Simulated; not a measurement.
# As4Se3: one candidate structure

Where does As4Se3 go from the start given, structure listed in a database for this formula (Pnma, No. 62)?

Method: DFT PBE, scalar-relativistic, plane waves, PAW.

## 1. The structure to begin with

The structure is orthorhombic, space group Pnma (No. 62). The conventional cell has a = 9.796 Å, b = 8.356 Å, c = 10.687 Å, α = 90.00°, β = 90.00°, γ = 90.00°. As (site symmetry m) has 1 Se at 2.36 Å and 2 As at 2.48 Å as nearest neighbours. As (site symmetry m) is surrounded by 3 Se at 2.39 Å. As (site symmetry 1) is surrounded by 1 Se at 2.36 Å and 2 As at 2.48 to 2.49 Å. Se (site symmetry 1) has 2 As at 2.36 to 2.39 Å as nearest neighbours. Se (site symmetry m) has 2 As at 2.36 to 2.39 Å as nearest neighbours.

As a file:

```xyz
28
Lattice="9.7960 0.0000 0.0000 0.0000 8.3557 0.0000 0.0000 0.0000 10.6872" Properties=species:S:1:pos:R:3 pbc="T T T"
As    0.1365    2.0889    0.8772
As    5.0345    2.0889    4.4664
As    9.6595    6.2668    9.8100
As    4.7615    6.2668    6.2208
As    1.6481    2.0889    6.0118
As    6.5461    2.0889   10.0190
As    8.1480    6.2668    4.6754
As    3.2499    6.2668    0.6682
As    3.4578    0.8424    3.0078
As    8.3558    3.3355    2.3359
As    6.3382    5.0202    7.6795
As    1.4402    7.5133    8.3514
As    6.3382    7.5133    7.6795
As    1.4402    5.0202    8.3514
As    3.4578    3.3355    3.0078
As    8.3558    0.8424    2.3359
Se    1.6699    0.2932    4.4421
Se    6.5679    3.8847    0.9015
Se    8.1262    4.4710    6.2451
Se    3.2281    8.0625    9.7857
Se    8.1262    8.0625    6.2451
Se    3.2281    4.4710    9.7857
Se    1.6699    3.8847    4.4421
Se    6.5679    0.2932    0.9015
Se    3.9680    2.0889    6.5677
Se    8.8660    2.0889    9.4631
Se    5.8280    6.2668    4.1195
Se    0.9300    6.2668    1.2241
```

## 2. Probe: one point at the start

The input, input.yaml:

```yaml
crystal:
  lattice:
    - [9.79604634, 0.0, 0.0]
    - [0.0, 8.35569139, 0.0]
    - [0.0, 0.0, 10.68721376]
  atoms:
    - { symbol: As, position: [0.01393665, 0.25, 0.08207787] }
    - { symbol: As, position: [0.51393665, 0.25, 0.41792213] }
    - { symbol: As, position: [0.98606335, 0.75, 0.91792213] }
    - { symbol: As, position: [0.48606335, 0.75, 0.58207787] }
    - { symbol: As, position: [0.1682406, 0.25, 0.56252451] }
    - { symbol: As, position: [0.6682406, 0.25, 0.93747549] }
    - { symbol: As, position: [0.8317594, 0.75, 0.43747549] }
    - { symbol: As, position: [0.3317594, 0.75, 0.06252451] }
    - { symbol: As, position: [0.35298116, 0.10081515, 0.28143463] }
    - { symbol: As, position: [0.85298116, 0.39918485, 0.21856537] }
    - { symbol: As, position: [0.64701884, 0.60081515, 0.71856537] }
    - { symbol: As, position: [0.14701884, 0.89918485, 0.78143463] }
    - { symbol: As, position: [0.64701884, 0.89918485, 0.71856537] }
    - { symbol: As, position: [0.14701884, 0.60081515, 0.78143463] }
    - { symbol: As, position: [0.35298116, 0.39918485, 0.28143463] }
    - { symbol: As, position: [0.85298116, 0.10081515, 0.21856537] }
    - { symbol: Se, position: [0.170466, 0.0350884, 0.4156499] }
    - { symbol: Se, position: [0.670466, 0.4649116, 0.0843501] }
    - { symbol: Se, position: [0.829534, 0.5350884, 0.5843501] }
    - { symbol: Se, position: [0.329534, 0.9649116, 0.9156499] }
    - { symbol: Se, position: [0.829534, 0.9649116, 0.5843501] }
    - { symbol: Se, position: [0.329534, 0.5350884, 0.9156499] }
    - { symbol: Se, position: [0.170466, 0.4649116, 0.4156499] }
    - { symbol: Se, position: [0.670466, 0.0350884, 0.0843501] }
    - { symbol: Se, position: [0.40506405, 0.25, 0.61454272] }
    - { symbol: Se, position: [0.90506405, 0.25, 0.88545728] }
    - { symbol: Se, position: [0.59493595, 0.75, 0.38545728] }
    - { symbol: Se, position: [0.09493595, 0.75, 0.11454272] }
basis:
  ecutwfc: 420
kpoints:
  mp_grid: { grid: [2, 2, 2] }
hamiltonian:
  xc: pbe
scf:
  occupations: { method: gaussian, width: 0.1 }
  lower_state_search: "off"
output:
  forces: true
  stress: true
  eigenvalues: true
```

Started as:

```console
$ dft run input.yaml --threads 4 --pin off --max-ram 10240MiB --backend cpu --events-out ev --progress --plain --runs-dir out
```

Log (excerpt; [...] marks lines left out):

```text
Warning: RAYON_NUM_THREADS=4 ignored (pool sized by the plan → 4); use --threads N
[...]
Pseudopotentials: kind: paw
Pseudopotential: As, paw, valence charge 15, recommended cutoff 420 eV (normal), As.paw
Pseudopotential: Se, paw, valence charge 16, recommended cutoff 420 eV (normal), Se.paw
Functional definition: PBE
[...]
Crystal: 28 atoms, lattice volume = 874.778 Å³
Basis set: ecut = 420 eV, 17073 PW (Γ), exchange–correlation on 144×120×144 points (8 copies of the dense FFT grid, shifted against one another)
Bands: 260, of which v1, the nominal top of the filled ones, is band 216 counted from 1 (215 counted from 0)
Symmetry: 8 space group operations
[...]
E sigma→0 (E₀):  -143329.367069 eV
Fermi energy:    5.773058 eV
[...]
--- Forces (eV/Å), atoms counted from 1 ---
  atom   1  As     0.27154224     0.00000000     0.00880197
  atom   2  As     0.27154224     0.00000000    -0.00880197
  atom   3  As    -0.27154224     0.00000000    -0.00880197
  atom   4  As    -0.27154224     0.00000000     0.00880197
  atom   5  As    -0.21173021     0.00000000     0.24347347
  atom   6  As    -0.21173021     0.00000000    -0.24347347
  atom   7  As     0.21173021     0.00000000    -0.24347347
  atom   8  As     0.21173021     0.00000000     0.24347347
[...]
--- Stress (GPa, compression-positive) ---
        1.488488       0.000000       0.000000
        0.000000       1.456679       0.000000
        0.000000       0.000000       1.580066
  P = ⅓ Tr σ = 1.5084 GPa (15.084 kbar)
--- Band table (eV; the first three rows and the last of 8) ---
[...]
```

It took 41 s on 4 threads of Arm Neoverse V1, shared host; peak memory 4.5 GiB.

The probe gives pressure 1.5 GPa, largest force 0.32 eV/Å, gap on this mesh 1.56 eV. The gap decides the next run's mesh: 4×4×4 points and a smearing of 0.02 eV.

(Continued in part 2 of 4.)
